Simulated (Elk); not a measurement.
Te under changes of volume

One of the cells (33.925 Å³/atom); the others are scaled copies at fixed shape and fractional positions:

```xyz
3
Lattice="4.4540 0.0000 0.0000 -2.2270 3.8573 0.0000 0.0000 0.0000 5.9240" Properties=species:S:1:pos:R:3 pbc="T T T"
Te    1.6279    2.8197    0.0000
Te   -0.5991    1.0376    3.9493
Te    1.1981    0.0000    1.9747
```

| Property | Result |
| --- | --- |
| Program | Elk 11.2.3 (patched build) |
| Functional | PBEsol |
| Potentials or basis | APW+lo converged |
| rgkmax | 10 |
| k mesh | 7 × 7 × 5 |
| Occupations | fermi-dirac, width 0.05 eV |
| Spin | no spin polarisation |

```tsv
volume (Å³/atom)	energy over the lowest point (meV/atom)	gap on the mesh (eV)	largest force (eV/Å)
31.890	?	?	?
32.568	2.65	0.58	0.334
33.247	0.00	0.59	0.218
33.925	1.86	0.59	0.110
34.604	7.72	0.60	0.009
35.282	17.17	0.60	0.085
35.961	29.78	0.60	0.172
```

Question: What does the run at 31.890 Å³/atom give?

Answer: Energy over the lowest point 10.36 meV/atom; gap on the mesh 0.57 eV; largest force 0.458 eV/Å.

Worked out: A Birch-Murnaghan fit of order 3 (a polynomial in V^(-2/3)) to the other rows has its minimum at 33.29 Å³/atom with B0 = V·E''(V) = 52 GPa and B' = 4.7 at fixed shape and positions, which overstates the stiffness. It gives 10.36 meV/atom at 31.890 Å³/atom, against the run's 10.36. 

Energies are extrapolated to zero smearing.

Caveats: spin-orbit coupling is left out, which moves the levels of the heavy elements; an odd mesh through Γ misses points on the zone boundary, where band edges often lie; forces at this basis size can be off by some per cent; some core charge leaks from the spheres.

Timing: 7 timed runs behind this (PBEsol equation of state; inputs of 3 atoms) took 4.2 to 5.5 min of wall time each (median 4.9 min), on 4 threads of Intel Xeon Platinum 8375C (Ice Lake). Launch command: `OMP_NUM_THREADS=4 elk`. The hosts were shared with other jobs, which can slow a run.
